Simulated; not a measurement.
# BaZrO3: a line through an energy map

Computed with an electronic-structure code (DFT PBE, scalar-relativistic, plane waves, PAW, unless a step's input says otherwise).

## Step 1: The system as given

The structure is cubic, space group Pm-3m (No. 221). The conventional cell has a = 4.227 Å, b = 4.227 Å, c = 4.227 Å, α = 90.00°, β = 90.00°, γ = 90.00°. Ba (site symmetry m-3m) is surrounded by 12 O at 2.99 Å. Zr (site symmetry m-3m) has 6 O at 2.11 Å as nearest neighbours. Around O (site symmetry 4/mmm) lie 2 Zr at 2.11 Å and 4 Ba at 2.99 Å.

As a file:

```
CELL_PARAMETERS angstrom
4.22720 0.00000 0.00000
0.00000 4.22720 0.00000
0.00000 0.00000 4.22720
ATOMIC_POSITIONS crystal
Ba 0.50000 0.50000 0.50000
Zr 0.00000 0.00000 0.00000
O 0.50000 0.00000 0.00000
O 0.00000 0.50000 0.00000
O 0.00000 0.00000 0.50000
```

It is the result of an earlier relaxation at this level (volume 15.11 Å³/atom; gap on the mesh: 3.18 eV).

## Step 2: What is varied

The energy is mapped over two homogeneous strains (x along [1 0 0], y along [0 1 0], z along [0 0 1] of the conventional cell).

The axes are (1) normal strain along x: 9 values from −11.00 %; (2) normal strain along y: 9 values from −11.00 %.

Nothing else is relaxed (symmetry fixes all fractional coordinates). Energies count from the relaxed crystal. Points are written as (first, second).

## Step 3: The run at (−5.50 %, −5.50 %)

File input.yaml:

```yaml
crystal:
  lattice:
    - [3.9947045066, 0.0, 0.0]
    - [0.0, 3.9947045066, 0.0]
    - [0.0, 0.0, 4.2272005361]
  atoms:
    - { symbol: Ba, position: [0.5, 0.5, 0.5] }
    - { symbol: Zr, position: [0.0, 0.0, 0.0] }
    - { symbol: O, position: [0.5, 0.0, 0.0] }
    - { symbol: O, position: [0.0, 0.5, 0.0] }
    - { symbol: O, position: [0.0, 0.0, 0.5] }
basis:
  ecutwfc: 520.0
kpoints:
  mp_grid: { grid: [6, 6, 6] }
hamiltonian:
  xc: pbe
scf:
  occupations: { method: gaussian, width: 0.05 }
output:
  forces: true
  stress: true
  eigenvalues: true
```

Run with:

```console
dft run input.yaml --threads 1 --pin off --max-ram 2048MiB --backend cpu --events-out ev --progress --plain --runs-dir out
```

What time and memory should one allow on 1 thread of AMD EPYC 9R45 (Zen 5), shared host?

About 2.2 s, with a peak of 0.46 GiB.
